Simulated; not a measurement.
**MnGe (P2_13): energies of magnetic orders**

Which of a few magnetic orders of MnGe (P2_13) is lowest at one geometry?

Method: DFT PBE, scalar-relativistic, plane waves, PAW.

### Step 1. Starting point

It takes space group P2_13 (No. 198, cubic). Conventional cell: a = 4.758 Å, b = 4.758 Å, c = 4.758 Å, α = 90.00°, β = 90.00°, γ = 90.00°. Mn (site symmetry 3) is surrounded by 7 Ge at 2.42 to 2.67 Å. Ge (site symmetry 3) is surrounded by 7 Mn at 2.42 to 2.67 Å.

As a file:

```xyz
8
Lattice="4.7580 0.0000 0.0000 0.0000 4.7580 0.0000 0.0000 0.0000 4.7580" Properties=species:S:1:pos:R:3 pbc="T T T"
Mn    3.0283    0.6493    1.7296
Mn    0.6493    1.7296    3.0283
Mn    1.7296    3.0283    0.6493
Mn    4.1086    4.1086    4.1086
Ge    1.6314    4.0104    3.1265
Ge    4.0104    3.1265    1.6314
Ge    3.1265    1.6314    4.0104
Ge    0.7476    0.7476    0.7476
```

An earlier run at PBE left this cell at 13.464 Å³/atom and 0.01 GPa (8×8×8 mesh).

### Step 2. Ferrimagnetic, in the cell as typed

File input.yaml:

```yaml
crystal:
  lattice:
    - [4.7579524158, 0.0, 0.0]
    - [0.0, 4.7579524158, 0.0]
    - [0.0, 0.0, 4.7579524158]
  atoms:
    - { symbol: Mn, position: [0.6364756489, 0.1364756489, 0.3635243511], spin: 3.5 }
    - { symbol: Mn, position: [0.1364756489, 0.3635243511, 0.6364756489], spin: 3.5 }
    - { symbol: Mn, position: [0.3635243511, 0.6364756489, 0.1364756489], spin: 3.5 }
    - { symbol: Mn, position: [0.8635243511, 0.8635243511, 0.8635243511], spin: -3.5 }
    - { symbol: Ge, position: [0.3428834497, 0.8428834497, 0.6571165503] }
    - { symbol: Ge, position: [0.8428834497, 0.6571165503, 0.3428834497] }
    - { symbol: Ge, position: [0.6571165503, 0.3428834497, 0.8428834497] }
    - { symbol: Ge, position: [0.1571165503, 0.1571165503, 0.1571165503] }
basis:
  ecutwfc: 420
  ecutrho_ratio: 4
kpoints:
  mp_grid: { grid: [8, 8, 8] }
hamiltonian:
  xc: pbe
scf:
  occupations: { method: gaussian, width: 0.05 }
  lower_state_search: "off"
output:
  forces: true
  stress: true
  eigenvalues: true
  populations: true
magnetization:
  spin_polarized: true
```

Run with:

```console
$ dft run input.yaml --threads 4 --pin off --max-ram 10240MiB --backend cpu --events-out ev --progress --plain --runs-dir out
```

The program printed:

```text
Warning: RAYON_NUM_THREADS=4 ignored (pool sized by the plan → 4); use --threads N
Engine: dft, aarch64-unknown-linux-gnu
Pseudopotentials: kind: paw
Pseudopotential: Mn, paw, valence charge 15, recommended cutoff 420 eV (normal), Mn.paw
Pseudopotential: Ge, paw, valence charge 14, recommended cutoff 420 eV (normal), Ge.paw
Functional definition: PBE
  parameter kappa = 0.804
  parameter beta = 0.06672455060314922
  exchange = pbe_x(kappa = kappa, mu = beta*pi^2/3)
  correlation = pbe_c(beta = beta)
Crystal: 8 atoms, lattice volume = 107.711 Å³
Basis set: ecut = 420 eV, 2103 PW (Γ), exchange–correlation on 64×64×64 points (8 copies of the dense FFT grid, shifted against one another)
Bands: 78, of which v1, the nominal top of the filled ones, is band 58 counted from 1 (57 counted from 0)
Symmetry: 3 space group operations
Space group: R3 (ITA 146), of the structure as read, at distance tolerance 4.8e-5 Å
Magnetic group: BNS 146.10 (UNI 1240), of the structure as read, at distance tolerance 4.8e-5 Å
k-points: 90 of 512 (time reversal used)
Non-local potential: Mn, projectors of the file, l = 0: 3, l = 1: 2, l = 2: 3, l = 3: 1
Non-local potential: Ge, projectors of the file, l = 0: 2, l = 1: 2, l = 2: 3, l = 3: 1
PAW form: soft (Blöchl's): semilocal exchange-correlation on the pseudo side does not see the compensation charge
PAW one-centre angular grid: Mn, 590 points (default); XC on 64 Gauss nodes
PAW one-centre angular grid: Ge, 590 points (default); XC on 64 Gauss nodes
Initial density: superposition of atomic densities (chi_scale 0.1, normalization cell)
Starting moments: Σ|m| = 14 μB on 4 of 8 sites
Initial wavefunctions: pseudopotential atomic-orbital guess
Functional: x = pbe(κ = 0.804, μ = 0.2195149727645171), c = pbe(β = 0.06672455060314922)
SCF iter   1: F=—  HF=-32775.979651 eV  |F-HF|=—  |Δ(HF+E_count)|=         —  Δρ=5.22e-2 (↑4.12e-2 ↓5.22e-2)  dr2=4.09e0  dr2_m=1.54e0  M=5.102 μB ∫|m|=11.342 μB  β_m=0.30  ethr=3.10e-3  ⟨swp⟩=4.4  Hψ=42813  notcnv=0  defer=339
preconditioner: auto → Kerker (q_TF=auto, 2.762 Å⁻¹)  [metal: Δε(μ)=0.002 eV  Ē_g=17.255 eV  σ=0.050 eV  W_gap=0.02  n_scr=32 (ndim 8)  ℏωp=32.8 eV  f_vac=0.000  D(μ)=6.37/eV (n_scr^D=80)]
spin=Collinear: Kerker preconditioning applied to the charge; magnetization (m = ρ↑ − ρ↓) channel mixes plain (no charge-response kernel on spin).
SCF iter   2: F=—  HF=-32775.547283 eV  |F-HF|=—  |Δ(HF+E_count)|=   4.32e-1  Δρ=4.41e-2 (↑4.16e-2 ↓4.41e-2)  dr2=1.15e0  dr2_m=1.62e0  M=5.047 μB ∫|m|=11.408 μB  β_m=0.30  ethr=3.10e-3  ⟨swp⟩=2.0  Hψ=17575  notcnv=0  defer=2142
Mixer restart at iter 2: flushing history
spin-set hold released at iteration 2 (the charge has settled, or the pull on large starting moments outlasts its swing): the magnetisation degrees of freedom join the quasi-Newton model from the next iteration; the mixer history was flushed
SCF iter   3: F=—  HF=-32775.605907 eV  |F-HF|=—  |Δ(HF+E_count)|=   5.86e-2  Δρ=3.65e-2 (↑3.65e-2 ↓3.41e-2)  dr2=7.43e-1  dr2_m=1.11e0  M=4.955 μB ∫|m|=11.146 μB  β_m=0.52  ethr=9.91e-4  ⟨swp⟩=2.0  Hψ=13279  notcnv=0  defer=2142
SCF iter   4: F=—  HF=-32776.021800 eV  |F-HF|=—  |Δ(HF+E_count)|=   4.16e-1  Δρ=4.78e-2 (↑2.23e-2 ↓4.78e-2)  dr2=6.48e0  dr2_m=1.90e-1  M=4.325 μB ∫|m|=10.011 μB  β_m=0.24  ethr=6.40e-4  ⟨swp⟩=3.4  Hψ=21300  notcnv=0  defer=2142  recentre
SCF iter   5: F=—  HF=-32775.723081 eV  |F-HF|=—  |Δ(HF+E_count)|=   2.99e-1  Δρ=1.94e-2 (↑1.94e-2 ↓1.41e-2)  dr2=1.59e-1  dr2_m=2.58e-1  M=4.651 μB ∫|m|=10.307 μB  β_m=0.57  ethr=6.40e-4  ⟨swp⟩=2.3  Hψ=18714  notcnv=0  defer=2152
SCF iter   6: F=—  HF=-32775.792396 eV  |F-HF|=—  |Δ(HF+E_count)|=   6.93e-2  Δρ=4.54e-3 (↑4.54e-3 ↓4.53e-3)  dr2=9.31e-3  dr2_m=1.72e-2  M=4.348 μB ∫|m|=9.242 μB  β_m=0.78  ethr=1.37e-4  ⟨swp⟩=2.8  Hψ=22779  notcnv=0  defer=2155
SCF iter   7: F=—  HF=-32775.811367 eV  |F-HF|=—  |Δ(HF+E_count)|=   1.90e-2  Δρ=4.42e-3 (↑4.42e-3 ↓1.76e-3)  dr2=1.68e-2  dr2_m=6.60e-3  M=4.369 μB ∫|m|=8.791 μB  β_m=0.89  ethr=8.03e-6  ⟨swp⟩=2.1  Hψ=24794  notcnv=0  defer=2134
SCF iter   8: F=—  HF=-32775.815431 eV  |F-HF|=—  |Δ(HF+E_count)|=   4.06e-3  Δρ=3.95e-3 (↑2.45e-3 ↓3.95e-3)  dr2=1.59e-2  dr2_m=6.87e-3  M=4.395 μB ∫|m|=8.606 μB  β_m=0.95  ethr=8.03e-6  ⟨swp⟩=2.0  Hψ=24078  notcnv=0  defer=2123
SCF iter   9: F=—  HF=-32775.823255 eV  |F-HF|=—  |Δ(HF+E_count)|=   7.82e-3  Δρ=4.73e-3 (↑4.73e-3 ↓1.45e-3)  dr2=1.58e-2  dr2_m=7.58e-3  M=4.534 μB ∫|m|=8.365 μB  β_m=0.97  ethr=8.03e-6  ⟨swp⟩=2.0  Hψ=24523  notcnv=0  defer=2127
[... 53 lines left out ...]
SCF iter  63: F=—  HF=-32775.589169 eV  |F-HF|=—  |Δ(HF+E_count)|=   3.12e-2  Δρ=2.81e-2 (↑1.36e-2 ↓2.81e-2)  dr2=7.67e-1  dr2_m=3.61e-1  M=2.634 μB ∫|m|=9.438 μB  β_m=0.12  ethr=6.09e-7  ⟨swp⟩=2.0  Hψ=26249  notcnv=0  defer=2108
SCF iter  64: F=—  HF=-32775.768710 eV  |F-HF|=—  |Δ(HF+E_count)|=   1.80e-1  Δρ=1.08e-2 (↑8.09e-3 ↓1.08e-2)  dr2=1.27e-1  dr2_m=6.82e-2  M=3.838 μB ∫|m|=8.997 μB  β_m=0.66  ethr=6.09e-7  ⟨swp⟩=3.9  Hψ=33629  notcnv=0  defer=2108
SCF iter  65: F=—  HF=-32775.819032 eV  |F-HF|=—  |Δ(HF+E_count)|=   5.03e-2  Δρ=3.13e-3 (↑2.91e-3 ↓3.13e-3)  dr2=5.23e-3  dr2_m=7.81e-3  M=4.531 μB ∫|m|=8.379 μB  β_m=0.63  ethr=6.09e-7  ⟨swp⟩=3.5  Hψ=30443  notcnv=0  defer=2124
SCF iter  66: F=—  HF=-32775.816147 eV  |F-HF|=—  |Δ(HF+E_count)|=   2.88e-3  Δρ=3.30e-3 (↑2.61e-3 ↓3.30e-3)  dr2=5.23e-3  dr2_m=7.73e-3  M=4.442 μB ∫|m|=8.427 μB  β_m=0.82  ethr=6.09e-7  ⟨swp⟩=2.0  Hψ=19851  notcnv=0  defer=2104
SCF iter  67: F=—  HF=-32775.835040 eV  |F-HF|=—  |Δ(HF+E_count)|=   1.89e-2  Δρ=6.35e-3 (↑3.64e-3 ↓6.35e-3)  dr2=3.72e-2  dr2_m=1.95e-2  M=4.991 μB ∫|m|=8.149 μB  β_m=0.43  ethr=6.09e-7  ⟨swp⟩=3.0  Hψ=25970  notcnv=0  defer=2104  recentre
SCF iter  68: F=—  HF=-32775.848581 eV  |F-HF|=—  |Δ(HF+E_count)|=   1.35e-2  Δρ=6.39e-3 (↑5.00e-3 ↓6.39e-3)  dr2=2.08e-2  dr2_m=2.81e-2  M=5.305 μB ∫|m|=8.026 μB  ethr=6.09e-7  ⟨swp⟩=7.2  Hψ=83521  notcnv=0
Mixer restart at iter 68: flushing history
iteration 68: the SCF's residuals had fallen too slowly under its mixing. It goes on by minimising its free energy, and can end on another state than longer mixing would; under `scf.algorithm: density_mixing` no SCF does so, but by `scf.convergence.dm_fallback`
SCF iter  69: F=—  HF=-32775.925316 eV  |F-HF|=—  |Δ(HF+E_count)|=   7.67e-2  Δρ=7.99e-3 (↑4.61e-3 ↓7.99e-3)  dr2=2.08e-2  dr2_m=3.86e-2  M=6.336 μB ∫|m|=7.714 μB  ethr=6.09e-7  ⟨swp⟩=5.7  Hψ=96045  notcnv=0
SCF iter  70: F=—  HF=-32776.157785 eV  |F-HF|=—  |Δ(HF+E_count)|=   2.32e-1  Δρ=1.75e-3 (↑1.36e-3 ↓1.75e-3)  dr2=3.23e-3  dr2_m=1.39e-3  M=8.013 μB ∫|m|=9.554 μB  ethr=6.09e-7  ⟨swp⟩=6.5  Hψ=87825  notcnv=0
SCF iter  71: F=—  HF=-32776.158383 eV  |F-HF|=—  |Δ(HF+E_count)|=   5.98e-4  Δρ=3.57e-4 (↑3.57e-4 ↓1.60e-4)  dr2=2.58e-4  dr2_m=1.18e-5  M=8.022 μB ∫|m|=9.576 μB  ethr=6.09e-7  ⟨swp⟩=4.0  Hψ=79516  notcnv=0
Error: SIGTERM received: cancelled by the caller after 71 completed SCF iterations
```

Run time: 6.7 min. Hardware: 4 threads of Arm Neoverse V2, shared host.

The run was stopped at its time limit, so none of its numbers is used.

In this order, neighbours among magnetic atoms: 3 of 6 parallel, 12 of 18 parallel (shell by shell, nearest first).

### Step 3. Antiferromagnetic, in the cell as typed

Changes to input.yaml since step 2:

```diff
@@ -8,3 +8,3 @@
     - { symbol: Mn, position: [0.1364756489, 0.3635243511, 0.6364756489], spin: 3.5 }
-    - { symbol: Mn, position: [0.3635243511, 0.6364756489, 0.1364756489], spin: 3.5 }
+    - { symbol: Mn, position: [0.3635243511, 0.6364756489, 0.1364756489], spin: -3.5 }
     - { symbol: Mn, position: [0.8635243511, 0.8635243511, 0.8635243511], spin: -3.5 }
```

Run with:

```console
$ dft run input.yaml --threads 4 --pin off --max-ram 10240MiB --backend cpu --events-out ev --progress --plain --runs-dir out
```

The program printed:

```text
Warning: RAYON_NUM_THREADS=4 ignored (pool sized by the plan → 4); use --threads N
[... 9 set-up lines as earlier in the session ...]
Crystal: 8 atoms, lattice volume = 107.711 Å³
Basis set: ecut = 420 eV, 2103 PW (Γ), exchange–correlation on 64×64×64 points (8 copies of the dense FFT grid, shifted against one another)
Bands: 78, of which v1, the nominal top of the filled ones, is band 58 counted from 1 (57 counted from 0)
Symmetry: 2 space group operations
Space group: P21 (ITA 4), of the structure as read, at distance tolerance 4.8e-5 Å
Magnetic group: BNS 19.27 (UNI 125), of the structure as read, at distance tolerance 4.8e-5 Å
k-points: 170 of 512 (time reversal used)
[... 6 set-up lines as earlier in the session ...]
Starting moments: Σ|m| = 14 μB on 4 of 8 sites
Starting magnetic order: altermagnet, d-wave, planar spin-momentum locking; spin-degenerate planes through Γ normal to [0 0 1], [0 1 0] of the run's lattice
[... 2 set-up lines as earlier in the session ...]
SCF iter   1: F=—  HF=-32775.854594 eV  |F-HF|=—  |Δ(HF+E_count)|=         —  Δρ=4.91e-2 (↑4.91e-2 ↓4.91e-2)  dr2=4.05e0  dr2_m=1.74e0  M=-0.000 μB ∫|m|=11.184 μB  β_m=0.30  ethr=3.10e-3  ⟨swp⟩=4.0  Hψ=80986  notcnv=0  defer=835
preconditioner: auto → Kerker (q_TF=auto, 2.762 Å⁻¹)  [metal: Δε(μ)=0.007 eV  Ē_g=17.247 eV  σ=0.050 eV  W_gap=0.07  n_scr=32 (ndim 8)  ℏωp=32.8 eV  f_vac=0.000  D(μ)=4.50/eV (n_scr^D=32)]
spin=Collinear: Kerker preconditioning applied to the charge; magnetization (m = ρ↑ − ρ↓) channel mixes plain (no charge-response kernel on spin).
SCF iter   2: F=—  HF=-32775.433034 eV  |F-HF|=—  |Δ(HF+E_count)|=   4.22e-1  Δρ=4.54e-2 (↑4.54e-2 ↓4.54e-2)  dr2=1.14e0  dr2_m=1.84e0  M=0.000 μB ∫|m|=11.235 μB  β_m=0.30  ethr=3.10e-3  ⟨swp⟩=2.0  Hψ=33224  notcnv=0  defer=4030
Mixer restart at iter 2: flushing history
spin-set hold released at iteration 2 (the charge has settled, or the pull on large starting moments outlasts its swing): the magnetisation degrees of freedom join the quasi-Newton model from the next iteration; the mixer history was flushed
SCF iter   3: F=—  HF=-32775.513180 eV  |F-HF|=—  |Δ(HF+E_count)|=   8.01e-2  Δρ=3.74e-2 (↑3.74e-2 ↓3.74e-2)  dr2=7.33e-1  dr2_m=1.26e0  M=-0.000 μB ∫|m|=10.946 μB  β_m=0.48  ethr=9.82e-4  ⟨swp⟩=2.0  Hψ=25122  notcnv=0  defer=4030
SCF iter   4: F=—  HF=-32775.692345 eV  |F-HF|=—  |Δ(HF+E_count)|=   1.79e-1  Δρ=1.30e-2 (↑1.30e-2 ↓1.30e-2)  dr2=6.58e-2  dr2_m=1.59e-1  M=0.000 μB ∫|m|=9.810 μB  β_m=0.71  ethr=6.32e-4  ⟨swp⟩=2.7  Hψ=33361  notcnv=0  defer=4030
SCF iter   5: F=—  HF=-32775.745848 eV  |F-HF|=—  |Δ(HF+E_count)|=   5.35e-2  Δρ=5.49e-3 (↑5.48e-3 ↓5.49e-3)  dr2=4.60e-2  dr2_m=1.81e-2  M=-0.000 μB ∫|m|=9.020 μB  β_m=0.79  ethr=5.68e-5  ⟨swp⟩=2.1  Hψ=40814  notcnv=0  defer=4026
SCF iter   6: F=—  HF=-32775.746256 eV  |F-HF|=—  |Δ(HF+E_count)|=   4.08e-4  Δρ=2.57e-3 (↑2.57e-3 ↓2.55e-3)  dr2=3.10e-3  dr2_m=5.31e-3  M=0.000 μB ∫|m|=8.884 μB  β_m=0.89  ethr=3.96e-5  ⟨swp⟩=2.0  Hψ=30552  notcnv=0  defer=4026
SCF iter   7: F=—  HF=-32775.751876 eV  |F-HF|=—  |Δ(HF+E_count)|=   5.62e-3  Δρ=7.31e-4 (↑6.62e-4 ↓7.31e-4)  dr2=1.46e-3  dr2_m=9.69e-5  M=-0.001 μB ∫|m|=8.530 μB  β_m=0.95  ethr=2.67e-6  ⟨swp⟩=2.0  Hψ=42785  notcnv=0  defer=4026
SCF iter   8: F=—  HF=-32775.752195 eV  |F-HF|=—  |Δ(HF+E_count)|=   3.19e-4  Δρ=1.30e-3 (↑1.30e-3 ↓1.12e-3)  dr2=7.68e-3  dr2_m=2.76e-5  M=0.010 μB ∫|m|=8.493 μB  β_m=0.71  ethr=1.26e-6  ⟨swp⟩=2.0  Hψ=36915  notcnv=0  defer=4026  recentre
SCF iter   9: F=—  HF=-32775.751863 eV  |F-HF|=—  |Δ(HF+E_count)|=   3.33e-4  Δρ=1.17e-3 (↑9.47e-4 ↓1.17e-3)  dr2=5.98e-3  dr2_m=2.97e-5  M=-0.009 μB ∫|m|=8.488 μB  β_m=0.52  ethr=1.26e-6  ⟨swp⟩=2.0  Hψ=39317  notcnv=0  defer=4026
SCF iter  10: F=—  HF=-32775.751598 eV  |F-HF|=—  |Δ(HF+E_count)|=   2.65e-4  Δρ=1.86e-4 (↑1.86e-4 ↓1.70e-4)  dr2=6.03e-5  dr2_m=1.40e-5  M=0.000 μB ∫|m|=8.481 μB  β_m=0.76  ethr=1.26e-6  ⟨swp⟩=2.0  Hψ=25834  notcnv=0  defer=4026
SCF iter  11: F=—  HF=-32775.751591 eV  |F-HF|=—  |Δ(HF+E_count)|=   6.80e-6  Δρ=8.91e-5 (↑8.77e-5 ↓8.91e-5)  dr2=2.78e-5  dr2_m=7.01e-7  M=-0.000 μB ∫|m|=8.468 μB  β_m=0.88  ethr=5.20e-8  ⟨swp⟩=2.0  Hψ=30259  notcnv=0  defer=4026
SCF iter  12: F=—  HF=-32775.751590 eV  |F-HF|=—  |Δ(HF+E_count)|=   1.35e-6  Δρ=2.47e-5 (↑2.22e-5 ↓2.47e-5)  dr2=1.64e-6  dr2_m=7.60e-8  M=0.000 μB ∫|m|=8.470 μB  β_m=0.94  ethr=2.40e-8  ⟨swp⟩=2.0  Hψ=28126  notcnv=0  defer=4026
SCF iter  13: F=—  HF=-32775.751590 eV  |F-HF|=—  |Δ(HF+E_count)|=   2.98e-7  Δρ=1.78e-5 (↑1.78e-5 ↓1.76e-5)  dr2=1.10e-6  dr2_m=2.80e-8  M=-0.000 μB ∫|m|=8.470 μB  β_m=0.97  ethr=1.42e-9  ⟨swp⟩=1.1  Hψ=22629  notcnv=0  defer=4026
SCF iter  14: F=—  HF=-32775.751590 eV  |F-HF|=—  |Δ(HF+E_count)|=   5.16e-8  Δρ=1.24e-5 (↑1.24e-5 ↓1.14e-5)  dr2=4.66e-7  dr2_m=1.23e-8  M=0.000 μB ∫|m|=8.470 μB  β_m=0.77  ethr=9.45e-10  ⟨swp⟩=2.1  Hψ=29962  notcnv=0  defer=4026
SCF iter  15: F=-32775.751590 eV  HF=-32775.751590 eV  |F-HF|=6.57e-8  |Δ(HF+E_count)|=   5.85e-8  Δρ=4.87e-6 (↑4.87e-6 ↓4.38e-6)  dr2=6.78e-8  dr2_m=2.36e-9  M=0.000 μB ∫|m|=8.470 μB  ethr=8.62e-11  ⟨swp⟩=8.3  Hψ=115940  notcnv=0
SCF 1 converged in 15 iterations: F = -32775.751590 eV  dr2 = 6.78e-8
SCF converged after 15 iterations
Magnetization: 0.0000 μB (58.0000 up, 58.0000 down)
Absolute magnetization: 8.4785 μB (∫|ρ↑−ρ↓|, with the PAW one-centre terms)
Spin contamination: 3.4065 ħ² per cell (⟨S²⟩ above its minimum at these occupations)
Per-site moments (μB) at R_I (Å): [(1.8880448568778654, 0.9980428477227599), (1.8880448568778665, 0.9980428477227599), (-1.888043788978604, 0.9980428477227599), (-1.8880437889786024, 0.9980428477227593), (0.0028526839570511956, 0.9980428477227599), (0.002852683957050708, 0.9980428477227599), (-0.00285273001737487, 0.9980428477227599), (-0.0028527300173746698, 0.9980428477227593)]
Free energy (F): -32775.751590 eV
Harris-Foulkes:  -32775.751590 eV  (|F-HF|=6.57e-8)
Internal energy: -32775.744461 eV  (E = F + TS)
E sigma→0 (E₀):  -32775.748025 eV
Entropy (-TS):   -0.007129 eV (-0.891 meV/atom)
Fermi energy:    16.191884 eV
--- Per-component energies (eV) ---
  E_band       = -1039.585425
  E_kinetic    = 1684.042795
  E_local      = -14796.302141  (includes V_loc(G=0)·N_el)
  E_nonlocal   = 2644.337458
  E_hartree    = 6367.888169
  E_xc         = -763.993782
  E_vxc        = -850.297336  (∫ρ·V_xc dr)
  E_paw        = -13285.601015  (= ΣΔE_a)
  E_vpaw       = -2457.169868  (= ΣTr[D̂ρ^β])
  E_aug_tail   = 0.001271  (compensation charges beyond the density's cutoff)
  E_ewald      = -14626.117215
  E_smearing   = -0.007129  (= −TS)
  E_closure    = 0.000000  (closes the sum)
  Σ components = -32775.751590   (vs F -32775.751590, Δ=0.00e0)
--- Forces (eV/Å), atoms counted from 1 ---
  atom   1  Mn    -0.12532348     0.15096178     0.26354703
  atom   2  Mn    -0.12532348    -0.15096178    -0.26354703
  atom   3  Mn     0.12532462     0.15096535    -0.26355454
  atom   4  Mn     0.12532462    -0.15096535     0.26355454
  atom   5  Ge    -0.02329735     0.01042002     0.09998339
  atom   6  Ge    -0.02329735    -0.01042002    -0.09998339
  atom   7  Ge     0.02329196     0.01043284    -0.09996642
  atom   8  Ge     0.02329196    -0.01043284     0.09996642
  max |Σ_I F_I| component: 8.50e-6 eV/Å
--- Stress (GPa, compression-positive) ---
       -2.226695       0.000000       0.000000
        0.000000       0.870532      -0.000023
        0.000000      -0.000022      -0.138013
  P = ⅓ Tr σ = -0.4981 GPa (-4.981 kbar)
--- Band table (eV; the first three rows and the last of 340) ---
[... 4 lines left out ...]
--- Löwdin populations: 8 sites ---
  site symbol       q [e]    m [muB]
     0     Mn     14.5323     2.0476
     1     Mn     14.5323     2.0476
     2     Mn     14.5323    -2.0476
     3     Mn     14.5323    -2.0476
     4     Ge     14.3041     0.0151
     5     Ge     14.3041     0.0151
     6     Ge     14.3041    -0.0151
     7     Ge     14.3041    -0.0151
  spilling = 0.005640 (of n_electrons = 116.000000)
```

It took 1.8 min on 4 threads of Arm Neoverse V2, shared host; peak memory 2 GiB.

In short: volume 13.464 Å³/atom, pressure -0.50 GPa, metallic, moments in the atoms' spheres Mn 1.89, -1.89 μB.

In this order, neighbours among magnetic atoms: 2 of 6 parallel, 10 of 18 parallel (shell by shell, nearest first).

(Part 1 of 4 ends here.)
